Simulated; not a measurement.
# Ti2AlC: a test of stability by relaxation and further scans, part 3 of 3

This session takes Ti2AlC and sets out to break the symmetry and see whether a relaxation comes back and disturb the structure and relax it again.

DFT r2SCAN, scalar-relativistic, plane waves, PAW.

### 7 Single point of the disturbed structure

The input, input.yaml:

```yaml
crystal:
  lattice:
    - [3.0547420343, 0.0, 0.0]
    - [-1.5273710171, 2.6454842037, 0.0]
    - [0.0, 0.0, 13.7182336557]
  atoms:
    - { symbol: Ti, position: [0.3312941842, 0.6659820569, 0.0822352372] }
    - { symbol: Ti, position: [0.6747839451, 0.3354987524, 0.584721759] }
    - { symbol: Ti, position: [0.6659473221, 0.3358959538, 0.918148266] }
    - { symbol: Ti, position: [0.3319246721, 0.6602290043, 0.4165296881] }
    - { symbol: Al, position: [0.3315340106, 0.6637893701, 0.748822552] }
    - { symbol: Al, position: [0.6765899151, 0.3346702849, 0.2499230328] }
    - { symbol: C, position: [-0.0111101344, -0.0145836345, -7.89417e-05] }
    - { symbol: C, position: [-0.000963915, 0.0185182122, 0.4996984067] }
basis:
  ecutwfc: 500
kpoints:
  mp_grid: { grid: [12, 12, 4] }
hamiltonian:
  xc: r2scan
scf:
  occupations: { method: gaussian, width: 0.15 }
output:
  forces: true
  stress: true
  eigenvalues: true
```

Started as:

```
$ dft run input.yaml --threads 2 --pin off --max-ram 5120MiB --backend cpu --events-out ev --progress --plain --runs-dir out
```

Standard output (excerpt; [...] marks lines left out):

```text
Warning: RAYON_NUM_THREADS=2 ignored (pool sized by the plan → 2); use --threads N
[...]
Pseudopotentials: kind: paw
Pseudopotential: Ti, paw, valence charge 12, recommended cutoff 500 eV (meta_gga), Ti.paw
Pseudopotential: Al, paw, valence charge 3, recommended cutoff 500 eV (meta_gga), Al.paw
Pseudopotential: C, paw, valence charge 4, recommended cutoff 500 eV (meta_gga), C.paw
Functional definition: r2SCAN
[...]
Crystal: 8 atoms, lattice volume = 110.861 Å³
[...]
  atom   5  Al     0.01579918     0.03532463     0.26754997
  atom   6  Al    -0.08154873    -0.03020101    -0.06265206
  atom   7  C      0.11373676     0.72300388     0.04166445
  atom   8  C      0.72148876    -0.91902855     0.15728156
[...]
--- Stress (GPa, compression-positive) ---
        0.459429       0.091655      -0.269799
        0.091654       0.504589      -0.166230
       -0.269799      -0.166230       0.811871
  P = ⅓ Tr σ = 0.5920 GPa (5.920 kbar)
--- Band table (eV; the first three rows and the last of 292) ---
[...]
```

It took 66 s on 2 threads of Intel Xeon 6975P-C (Granite Rapids), shared host; peak memory 1.5 GiB.

### 8 Relaxing from there

input.yaml: that of step 7 with these lines changed.

```diff
@@ -26 +26,6 @@
   eigenvalues: true
+relax:
+  adjacent_minimum: "off"
+  f_tol: 0.01
+  max_steps: 80
+  cell: { stress_tol: 0.1 }
```

Started as:

```
$ dft run input.yaml --threads 2 --pin off --max-ram 5120MiB --backend cpu --events-out ev --progress --plain --runs-dir out
```

Standard output:

```text
Warning: RAYON_NUM_THREADS=2 ignored (pool sized by the plan → 2); use --threads N
[... 11 set-up lines as earlier in the session ...]
Crystal: 8 atoms, lattice volume = 110.861 Å³
Basis set: ecut = 500 eV, 2823 PW (Γ), exchange–correlation on 96×96×432 points (64 copies of the dense FFT grid, shifted against one another)
Bands: 39, of which v1, the nominal top of the filled ones, is band 31 counted from 1 (30 counted from 0)
[... 2 set-up lines as earlier in the session ...]
k-points: 292 of 576 (time reversal used)
[... 13 set-up lines as earlier in the session ...]
SCF iter   1: F=—  HF=-11607.854899 eV  |F-HF|=—  |Δ(HF+E_count)|=         —  Δρ=1.64e-2  dr2=3.65e-1  dr2_τ=3.64e-1  ethr=1.77e-3  ⟨swp⟩=5.6  Hψ=47464  notcnv=0
preconditioner: auto → Kerker (q_TF=auto, 2.476 Å⁻¹)  [metal: Δε(μ)=0.004 eV  Ē_g=5.980 eV  σ=0.150 eV  W_gap=0.02  n_scr=28 (ndim 8)  ℏωp=19.3 eV  f_vac=0.000  D(μ)=2.83/eV (n_scr^D=8)]
SCF iter   2: F=—  HF=-11607.967456 eV  |F-HF|=—  |Δ(HF+E_count)|=   1.13e-1  Δρ=4.19e-3  dr2=1.54e-2  dr2_τ=6.03e-3  ethr=5.88e-4  ⟨swp⟩=3.4  Hψ=24729  notcnv=0  defer=595
SCF iter   3: F=—  HF=-11607.970941 eV  |F-HF|=—  |Δ(HF+E_count)|=   3.49e-3  Δρ=2.42e-3  dr2=5.43e-3  dr2_τ=3.39e-4  ethr=2.48e-5  ⟨swp⟩=2.0  Hψ=12139  notcnv=0  defer=595
SCF iter   4: F=—  HF=-11607.973277 eV  |F-HF|=—  |Δ(HF+E_count)|=   2.34e-3  Δρ=9.09e-4  dr2=2.29e-3  dr2_τ=9.35e-5  ethr=8.75e-6  ⟨swp⟩=2.0  Hψ=15209  notcnv=0  defer=595
SCF iter   5: F=—  HF=-11607.973161 eV  |F-HF|=—  |Δ(HF+E_count)|=   1.16e-4  Δρ=3.09e-4  dr2=1.95e-4  dr2_τ=4.77e-6  ethr=3.70e-6  ⟨swp⟩=2.0  Hψ=13063  notcnv=0  defer=595
SCF iter   6: F=—  HF=-11607.973173 eV  |F-HF|=—  |Δ(HF+E_count)|=   1.21e-5  Δρ=2.30e-4  dr2=1.70e-4  dr2_τ=5.75e-6  ethr=3.14e-7  ⟨swp⟩=2.0  Hψ=15217  notcnv=0  defer=595
SCF iter   7: F=—  HF=-11607.973161 eV  |F-HF|=—  |Δ(HF+E_count)|=   1.21e-5  Δρ=7.54e-5  dr2=1.05e-5  dr2_τ=6.09e-7  ethr=2.75e-7  ⟨swp⟩=2.0  Hψ=12478  notcnv=0  defer=595
SCF iter   8: F=—  HF=-11607.973163 eV  |F-HF|=—  |Δ(HF+E_count)|=   2.42e-6  Δρ=2.89e-5  dr2=1.53e-6  dr2_τ=5.70e-8  ethr=1.69e-8  ⟨swp⟩=2.0  Hψ=14895  notcnv=0  defer=595
SCF iter   9: F=-11607.973163 eV  HF=-11607.973163 eV  |F-HF|=3.34e-8  |Δ(HF+E_count)|=   1.51e-7  Δρ=6.43e-6  dr2=6.89e-8  dr2_τ=6.04e-9  ethr=1.61e-10  ⟨swp⟩=9.5  Hψ=50044  notcnv=0
SCF 1 converged in 9 iterations: F = -11607.973163 eV  dr2 = 6.89e-8
relax step   1: F+E_penalty+E_count = -11607.97316332 eV  Δ(F+E_penalty+E_count) = +0.000e0 eV  max|allowed force component| = 9.190e-1 eV/Å  Δτ_max = 0.0000 Å  P = +0.592 GPa  Ω = 110.861 Å³  (9 SCF iters, dr2 threshold 1.00e-7 eV, accepted)
Crystal: 8 atoms, lattice volume = 110.310 Å³
Basis set: ecut = 500 eV, 2821 PW (Γ), exchange–correlation on 96×96×432 points (64 copies of the dense FFT grid, shifted against one another)
[... 2 set-up lines as earlier in the session ...]
iter 1 solved again at ethr=1.97e-4 eV; its pass at ethr=3.10e-3 eV (dr2=1.22e-1 eV) is discarded
SCF iter   1: F=—  HF=-11607.929189 eV  |F-HF|=—  |Δ(HF+E_count)|=         —  Δρ=6.13e-3  dr2=1.23e-1  dr2_τ=2.23e-1  ethr=1.97e-4  ⟨swp⟩=1.2  Hψ=55069  notcnv=0
preconditioner: auto → Kerker (q_TF=auto, 2.478 Å⁻¹)  [metal: Δε(μ)=0.006 eV  Ē_g=5.814 eV  σ=0.150 eV  W_gap=0.02  n_scr=28 (ndim 8)  ℏωp=19.4 eV  f_vac=0.000  D(μ)=2.97/eV (n_scr^D=8)]
SCF iter   2: F=—  HF=-11608.027294 eV  |F-HF|=—  |Δ(HF+E_count)|=   9.81e-2  Δρ=3.68e-3  dr2=2.54e-2  dr2_τ=1.58e-3  ethr=1.97e-4  ⟨swp⟩=3.0  Hψ=21079  notcnv=0  defer=2
SCF iter   3: F=—  HF=-11608.024936 eV  |F-HF|=—  |Δ(HF+E_count)|=   2.36e-3  Δρ=2.08e-3  dr2=1.83e-2  dr2_τ=3.76e-4  ethr=4.10e-5  ⟨swp⟩=2.0  Hψ=14950  notcnv=0  defer=3
SCF iter   4: F=—  HF=-11608.023038 eV  |F-HF|=—  |Δ(HF+E_count)|=   1.90e-3  Δρ=7.09e-4  dr2=1.82e-3  dr2_τ=4.89e-5  ethr=2.95e-5  ⟨swp⟩=2.0  Hψ=13349  notcnv=0  defer=3
SCF iter   5: F=—  HF=-11608.022942 eV  |F-HF|=—  |Δ(HF+E_count)|=   9.58e-5  Δρ=3.56e-4  dr2=3.61e-4  dr2_τ=1.05e-5  ethr=2.94e-6  ⟨swp⟩=1.5  Hψ=12128  notcnv=0  defer=3
SCF iter   6: F=—  HF=-11608.022911 eV  |F-HF|=—  |Δ(HF+E_count)|=   3.08e-5  Δρ=1.04e-4  dr2=2.32e-5  dr2_τ=8.00e-7  ethr=5.82e-7  ⟨swp⟩=2.0  Hψ=14912  notcnv=0  defer=3
SCF iter   7: F=—  HF=-11608.022912 eV  |F-HF|=—  |Δ(HF+E_count)|=   7.09e-7  Δρ=5.66e-5  dr2=6.60e-6  dr2_τ=3.42e-7  ethr=3.75e-8  ⟨swp⟩=2.0  Hψ=15443  notcnv=0  defer=3
SCF iter   8: F=—  HF=-11608.022912 eV  |F-HF|=—  |Δ(HF+E_count)|=   2.44e-8  Δρ=3.30e-5  dr2=4.25e-6  dr2_τ=9.64e-8  ethr=1.06e-8  ⟨swp⟩=2.0  Hψ=14678  notcnv=0  defer=3
SCF iter   9: F=-11608.022912 eV  HF=-11608.022912 eV  |F-HF|=4.43e-8  |Δ(HF+E_count)|=   1.26e-7  Δρ=1.07e-5  dr2=1.69e-7  dr2_τ=4.68e-9  ethr=1.29e-9  ⟨swp⟩=5.6  Hψ=42620  notcnv=0
SCF 2 converged in 9 iterations: F = -11608.022912 eV  dr2 = 1.69e-7
relax step   2: F+E_penalty+E_count = -11608.02291179 eV  Δ(F+E_penalty+E_count) = -4.975e-2 eV  max|allowed force component| = 4.667e-1 eV/Å  Δτ_max = 0.0537 Å  P = +0.669 GPa  Ω = 110.310 Å³  energy of the carried Pulay correction = +2.192e-4 eV  (9 SCF iters, dr2 threshold 8.00e-7 eV, accepted)
Crystal: 8 atoms, lattice volume = 110.900 Å³
iter 1 solved again at ethr=1.27e-4 eV; its pass at ethr=3.10e-3 eV (dr2=7.86e-2 eV) is discarded
SCF iter   1: F=—  HF=-11608.024037 eV  |F-HF|=—  |Δ(HF+E_count)|=         —  Δρ=3.98e-3  dr2=7.84e-2  dr2_τ=6.74e-2  ethr=1.27e-4  ⟨swp⟩=1.2  Hψ=53942  notcnv=0
preconditioner: auto → Kerker (q_TF=auto, 2.476 Å⁻¹)  [metal: Δε(μ)=0.011 eV  Ē_g=5.797 eV  σ=0.150 eV  W_gap=0.04  n_scr=28 (ndim 8)  ℏωp=19.3 eV  f_vac=0.000  D(μ)=2.80/eV (n_scr^D=8)]
SCF iter   2: F=—  HF=-11608.051371 eV  |F-HF|=—  |Δ(HF+E_count)|=   2.73e-2  Δρ=2.32e-3  dr2=8.33e-3  dr2_τ=6.88e-4  ethr=1.26e-4  ⟨swp⟩=2.2  Hψ=14722  notcnv=0
SCF iter   3: F=—  HF=-11608.050744 eV  |F-HF|=—  |Δ(HF+E_count)|=   6.27e-4  Δρ=1.25e-3  dr2=8.16e-3  dr2_τ=1.37e-4  ethr=1.34e-5  ⟨swp⟩=2.0  Hψ=14566  notcnv=0
SCF iter   4: F=—  HF=-11608.050203 eV  |F-HF|=—  |Δ(HF+E_count)|=   5.41e-4  Δρ=4.07e-4  dr2=9.15e-4  dr2_τ=2.60e-5  ethr=1.32e-5  ⟨swp⟩=1.2  Hψ=11492  notcnv=0
SCF iter   5: F=—  HF=-11608.050172 eV  |F-HF|=—  |Δ(HF+E_count)|=   3.03e-5  Δρ=2.17e-4  dr2=1.00e-4  dr2_τ=2.06e-6  ethr=1.48e-6  ⟨swp⟩=1.1  Hψ=11410  notcnv=0
SCF iter   6: F=—  HF=-11608.050167 eV  |F-HF|=—  |Δ(HF+E_count)|=   5.01e-6  Δρ=9.61e-5  dr2=3.97e-5  dr2_τ=1.21e-6  ethr=1.62e-7  ⟨swp⟩=2.0  Hψ=14900  notcnv=0
SCF iter   7: F=—  HF=-11608.050166 eV  |F-HF|=—  |Δ(HF+E_count)|=   1.79e-6  Δρ=2.38e-5  dr2=1.67e-6  dr2_τ=4.36e-8  ethr=6.40e-8  ⟨swp⟩=1.1  Hψ=11435  notcnv=0
SCF iter   8: F=—  HF=-11608.050166 eV  |F-HF|=—  |Δ(HF+E_count)|=   3.45e-8  Δρ=2.10e-5  dr2=1.88e-6  dr2_τ=4.53e-8  ethr=1.29e-9  ⟨swp⟩=7.9  Hψ=47098  notcnv=0
SCF iter   9: F=-11608.050166 eV  HF=-11608.050166 eV  |F-HF|=8.94e-8  |Δ(HF+E_count)|=   6.07e-8  Δρ=7.40e-6  dr2=1.14e-7  dr2_τ=6.86e-9  ethr=1.29e-9  ⟨swp⟩=3.0  Hψ=35866  notcnv=0
SCF 3 converged in 9 iterations: F = -11608.050166 eV  dr2 = 1.14e-7
relax step   3: F+E_penalty+E_count = -11608.05016552 eV  Δ(F+E_penalty+E_count) = -2.725e-2 eV  max|allowed force component| = 8.940e-3 eV/Å  Δτ_max = 0.0358 Å  P = -0.086 GPa  Ω = 110.900 Å³  energy of the carried Pulay correction = -1.544e-5 eV  (9 SCF iters, dr2 threshold 8.00e-7 eV, accepted)
Crystal: 8 atoms, lattice volume = 110.848 Å³
iter 1 solved again at ethr=6.78e-8 eV; its pass at ethr=3.10e-3 eV (dr2=4.20e-5 eV) is discarded
SCF iter   1: F=—  HF=-11608.050149 eV  |F-HF|=—  |Δ(HF+E_count)|=         —  Δρ=1.42e-4  dr2=3.90e-5  dr2_τ=1.47e-4  ethr=6.78e-8  ⟨swp⟩=2.0  Hψ=54459  notcnv=0
preconditioner: auto → Kerker (q_TF=auto, 2.476 Å⁻¹)  [metal: Δε(μ)=0.012 eV  Ē_g=5.806 eV  σ=0.150 eV  W_gap=0.05  n_scr=28 (ndim 8)  ℏωp=19.3 eV  f_vac=0.000  D(μ)=2.79/eV (n_scr^D=8)]
SCF iter   2: F=—  HF=-11608.050241 eV  |F-HF|=—  |Δ(HF+E_count)|=   9.22e-5  Δρ=6.47e-5  dr2=8.03e-6  dr2_τ=3.06e-7  ethr=6.29e-8  ⟨swp⟩=2.0  Hψ=18491  notcnv=0
SCF iter   3: F=—  HF=-11608.050241 eV  |F-HF|=—  |Δ(HF+E_count)|=   4.40e-7  Δρ=3.37e-5  dr2=4.36e-6  dr2_τ=1.51e-7  ethr=1.30e-8  ⟨swp⟩=2.0  Hψ=15811  notcnv=0
SCF iter   4: F=—  HF=-11608.050241 eV  |F-HF|=—  |Δ(HF+E_count)|=   1.52e-7  Δρ=1.39e-5  dr2=4.30e-7  dr2_τ=1.92e-8  ethr=7.03e-9  ⟨swp⟩=1.9  Hψ=12210  notcnv=0
SCF iter   5: F=—  HF=-11608.050241 eV  |F-HF|=—  |Δ(HF+E_count)|=  8.59e-10  Δρ=7.04e-6  dr2=1.59e-7  dr2_τ=5.85e-9  ethr=6.94e-10  ⟨swp⟩=2.1  Hψ=14480  notcnv=0
SCF iter   6: F=-11608.050241 eV  HF=-11608.050241 eV  |F-HF|=4.34e-8  |Δ(HF+E_count)|=   5.13e-9  Δρ=3.05e-6  dr2=4.79e-8  dr2_τ=1.29e-9  ethr=1.10e-10  ⟨swp⟩=4.9  Hψ=36042  notcnv=0
SCF 4 converged in 6 iterations: F = -11608.050241 eV  dr2 = 4.79e-8
relax step   4: F+E_penalty+E_count = -11608.05024065 eV  Δ(F+E_penalty+E_count) = -7.513e-5 eV  max|allowed force component| = 7.296e-4 eV/Å  Δτ_max = 0.0009 Å  P = +0.006 GPa  Ω = 110.848 Å³  energy of the carried Pulay correction = +4.897e-6 eV  (6 SCF iters, dr2 threshold 6.81e-8 eV, accepted)
[... 1 set-up line as earlier in the session ...]
iter 1 solved again at ethr=5.94e-8 eV; its pass at ethr=3.10e-3 eV (dr2=3.68e-5 eV) is discarded
SCF iter   1: F=—  HF=-11608.050232 eV  |F-HF|=—  |Δ(HF+E_count)|=         —  Δρ=3.14e-6  dr2=4.81e-8  dr2_τ=1.82e-9  ethr=5.94e-8  ⟨swp⟩=3.2  Hψ=74014  notcnv=0
preconditioner: auto → Kerker (q_TF=auto, 2.476 Å⁻¹)  [metal: Δε(μ)=0.012 eV  Ē_g=5.804 eV  σ=0.150 eV  W_gap=0.04  n_scr=28 (ndim 8)  ℏωp=19.3 eV  f_vac=0.000  D(μ)=2.80/eV (n_scr^D=8)]
SCF iter   2: F=—  HF=-11608.050234 eV  |F-HF|=—  |Δ(HF+E_count)|=   2.27e-6  Δρ=1.62e-6  dr2=7.69e-9  dr2_τ=4.42e-10  ethr=7.76e-11  ⟨swp⟩=2.4  Hψ=16008  notcnv=0
SCF iter   3: F=—  HF=-11608.050234 eV  |F-HF|=—  |Δ(HF+E_count)|=  1.24e-10  Δρ=9.86e-7  dr2=5.18e-9  dr2_τ=6.71e-11  ethr=1.24e-11  ⟨swp⟩=2.0  Hψ=13138  notcnv=0
SCF iter   4: F=—  HF=-11608.050234 eV  |F-HF|=—  |Δ(HF+E_count)|=  1.02e-10  Δρ=6.13e-7  dr2=1.39e-9  dr2_τ=5.63e-11  ethr=8.35e-12  ⟨swp⟩=2.2  Hψ=13639  notcnv=0
SCF iter   5: F=-11608.050234 eV  HF=-11608.050234 eV  |F-HF|=2.55e-11  |Δ(HF+E_count)|=  8.37e-11  Δρ=1.68e-7  dr2=4.69e-11  dr2_τ=2.99e-12  ethr=1.00e-12  ⟨swp⟩=4.5  Hψ=40782  notcnv=0
SCF 5 converged in 5 iterations: F = -11608.050234 eV  dr2 = 4.69e-11
relax step   5: F+E_penalty+E_count = -11608.05023444 eV  Δ(F+E_penalty+E_count) = +6.210e-6 eV  max|allowed force component| = 6.999e-4 eV/Å  Δτ_max = 0.0000 Å  P = +0.006 GPa  Ω = 110.848 Å³  stress off target by 1.36e-2 GPa  SCF on the basis re-selected at this cell (its energy is not comparable with the rows above)  (5 SCF iters)
basis re-selected at this cell: Δ(F+E_penalty+E_count) = +6.210e-6 eV, ΔP = -0.000 GPa vs the last step (what re-selecting the basis moved, of the pressure what is left beyond the Pulay correction that the steps carried, after the strain that the cell walked since its last selection, with what the two solves' SCF thresholds leave and, on support functions, any second-order correction that the steps lacked; it is no measure of the basis error at this ecutwfc). This SCF's stress stands 1.36e-2 GPa from its target on what of the cell is left free (relax.cell.stress_tol is 1.00e-1 GPa) and its largest allowed force component is 7.00e-4 eV/Å (relax.f_tol is 1.00e-2 eV/Å): within both
SCF converged after 5 iterations
Free energy (F): -11608.050234 eV
Harris-Foulkes:  -11608.050234 eV  (|F-HF|=2.55e-11)
Internal energy: -11608.018767 eV  (E = F + TS)
E sigma→0 (E₀):  -11608.034501 eV
Entropy (-TS):   -0.031468 eV (-3.933 meV/atom)
Fermi energy:    11.599403 eV
--- Per-component energies (eV) ---
  E_band       = -691.083199
  E_kinetic    = 1318.742594
  E_local      = -5545.365952  (includes V_loc(G=0)·N_el)
  E_nonlocal   = 95.728028
  E_hartree    = 2430.479941
  E_xc         = -544.461582
  E_vxc        = -730.369960  (∫ρ·V_xc dr)
  E_paw        = -5372.336608  (= ΣΔE_a)
  E_vpaw       = -736.537242  (= ΣTr[D̂ρ^β])
  E_aug_tail   = 0.000371  (compensation charges beyond the density's cutoff)
  E_vtau       = 45.759269  (kinetic-family band-sum trace: ∫τ·v_τ [+ j·A + Jᵃ·Aᵃ] dr)
  E_ewald      = -3989.621967
  E_core_change = -1.183592  (= ΣΔE_core)
  E_smearing   = -0.031468  (= −TS)
  E_closure    = -0.000000  (closes the sum)
  Σ components = -11608.050234   (vs F -11608.050234, Δ=0.00e0)
--- Forces (eV/Å), atoms counted from 1 ---
  atom   1  Ti    -0.00008052    -0.00001871     0.00070001
  atom   2  Ti     0.00004211     0.00002741     0.00035902
  atom   3  Ti    -0.00004786    -0.00003426    -0.00046032
  atom   4  Ti     0.00001773     0.00005118    -0.00055592
  atom   5  Al    -0.00003728    -0.00005845    -0.00003804
  atom   6  Al     0.00010210     0.00005959    -0.00003084
  atom   7  C     -0.00002309    -0.00001513    -0.00006032
  atom   8  C      0.00002644    -0.00001172     0.00008734
  max |Σ_I F_I| component: 9.36e-7 eV/Å
--- Stress (GPa, compression-positive) ---
        0.013522       0.000233      -0.000101
        0.000233       0.012181      -0.000001
       -0.000101      -0.000001      -0.008665
  P = ⅓ Tr σ = 0.0057 GPa (0.057 kbar)
--- Band table (eV; the first three rows and the last of 292) ---
  k-point 0: bands = ["-47.3887", "-47.3887", "-47.3145", "-47.3144", "-22.8687", "-22.8662", "-22.4669", "-22.4641", "-22.3712", "-22.3712", "-22.3712", "-22.3712", "-22.3223", "-22.3222", "-22.3222", "-22.3222", "-0.4952", "-0.4205", "3.1312", "3.6159", "5.8631", "6.9042", "8.9788", "9.0897", "9.0898", "9.0931", "9.0932", "10.0569", "12.0435", "12.4071", "12.6449", "12.6449", "12.6644", "12.6645", "13.4706", "13.4706", "13.5174", "13.5174", "14.4236"]
  k-point 1: bands = ["-47.3887", "-47.3887", "-47.3145", "-47.3144", "-22.8683", "-22.8666", "-22.4665", "-22.4646", "-22.3712", "-22.3712", "-22.3712", "-22.3712", "-22.3223", "-22.3223", "-22.3223", "-22.3223", "-0.4847", "-0.4319", "3.1915", "3.5304", "6.0074", "6.7275", "9.0902", "9.0903", "9.0926", "9.0927", "9.1597", "9.9052", "12.1137", "12.3662", "12.6477", "12.6478", "12.6615", "12.6616", "13.4772", "13.4772", "13.5102", "13.5103", "14.4327"]
  k-point 2: bands = ["-47.3887", "-47.3887", "-47.3145", "-47.3145", "-22.8675", "-22.8675", "-22.4656", "-22.4655", "-22.3712", "-22.3712", "-22.3712", "-22.3712", "-22.3223", "-22.3223", "-22.3223", "-22.3223", "-0.4588", "-0.4587", "3.3490", "3.3490", "6.3536", "6.3536", "9.0914", "9.0914", "9.0915", "9.0915", "9.5449", "9.5449", "12.2538", "12.2538", "12.6546", "12.6546", "12.6546", "12.6546", "13.4934", "13.4934", "13.4934", "13.4934", "14.4541"]
  k-point 291: bands = ["-47.3134", "-47.3134", "-47.2889", "-47.2889", "-22.8287", "-22.8287", "-22.7839", "-22.7839", "-22.5557", "-22.5557", "-22.4926", "-22.4926", "-22.4801", "-22.4801", "-22.3727", "-22.3727", "0.9761", "0.9761", "6.4368", "6.4368", "8.0717", "8.0717", "8.4280", "8.4280", "8.9270", "8.9270", "9.0132", "9.0132", "10.3080", "10.3080", "10.7224", "10.7224", "13.5836", "13.5836", "14.0013", "14.0013", "14.7107", "14.7107", "14.8020"]
--- Relaxed structure (4 steps of the walk, 4 accepted, 1 SCFs on fresh bases) ---
  F+E_penalty+E_count = -11608.05023444 eV   max|allowed force component| = 6.999e-4 eV/Å   (the final SCF, on the basis selected at the relaxed cell)
  cell:  # Å, volume = 110.8484 Å³
    - [3.0548890765301735, -4.998158036575826e-6, 1.1983061673665159e-6]
    - [-1.5274488667469162, 2.6456313215284806, -6.819276501960583e-7]
    - [5.381352602092034e-6, -4.292298713607104e-7, 13.715298397896438]
  atoms:
    - { symbol: Ti, position: [0.33334610098934986, 0.6666718066301287, 0.08352278436551354] }
    - { symbol: Ti, position: [0.6666557733234133, 0.33332821463132123, 0.5835256797180229] }
    - { symbol: Ti, position: [0.6666821245660827, 0.3333411304879805, 0.9164745874222521] }
    - { symbol: Ti, position: [0.3333200998509815, 0.6666585835377724, 0.4164766804343602] }
    - { symbol: Al, position: [0.3333464352288053, 0.6666785468874181, 0.7500004200326558] }
    - { symbol: Al, position: [0.6666473720727566, 0.33332124395376855, 0.25000003985645947] }
    - { symbol: C, position: [1.406636770186131e-5, 6.536479561721327e-6, -7.983948908891574e-7] }
    - { symbol: C, position: [-1.1972599091147679e-5, -6.062507951079113e-6, 0.5000006066656262] }
```

It took 6.4 min on 2 threads of Intel Xeon 6975P-C (Granite Rapids), shared host; peak memory 1.6 GiB.

The steps of the relaxation:

```csv
step,energy from step 1 (eV/cell),largest force component (eV/Å),pressure (GPa),volume (Å³)
1,0.0000,0.9190,0.59,110.86
2,-0.0497,0.4667,0.67,110.31
3,-0.0770,0.0089,-0.09,110.90
4,-0.0771,0.0007,0.01,110.85
5,-0.0771,0.0007,0.01,110.85
```

Step 1 is the start. Step 5 repeats the geometry before it on a plane-wave basis chosen anew for that cell, so its energy need not be comparable with the rows above.

|  | before | after | change |
| --- | --- | --- | --- |
| a (Å) | 3.055 | 3.055 | 0.0 % |
| b (Å) | 3.055 | 3.055 | 0.0 % |
| c (Å) | 13.718 | 13.715 | 0.0 % |
| volume (Å³/atom) | 13.86 | 13.86 | 0.0 % |
| shortest distance (Å) | 2.046 | 2.103 | +2.8 % |
| space group (0.01 Å) | P1 | P6_3/mmc | changed |

### 9 Summary of results

This closing draws on all 3 parts. Changes of volume or cell count from the first structure of part 1.

| quantity | value |
| --- | --- |
| cost of the disturbance (test of stability by relaxation, step 3) | 45.3 meV/atom |
| end of the relaxation, from the reference (test of stability by relaxation, step 3) | -0.0 meV/atom |
| final space group (test of stability by relaxation, step 3) | P6_3/mmc (tolerance 0.05 Å; reference P6_3/mmc) |
| volume change (test of stability by relaxation, step 3) | -0.01 % |
| cost of the disturbance (symmetry broken, then relaxed, step 6) | 9.6 meV/atom |
| end of the relaxation, from the reference (symmetry broken, then relaxed, step 6) | -0.0 meV/atom |
| final space group (symmetry broken, then relaxed, step 6) | P6_3/mmc (tolerance 0.05 Å; reference P6_3/mmc) |
| volume change (symmetry broken, then relaxed, step 6) | -0.01 % |

What this shows: Test of stability by relaxation, step 3: the relaxation returns to the undisturbed structure, within 1.5 meV/atom: a sign of a true local minimum against this disturbance. Symmetry broken, then relaxed, step 6: it comes back to the reference (within 1.5 meV/atom), so the structure resists this disturbance.
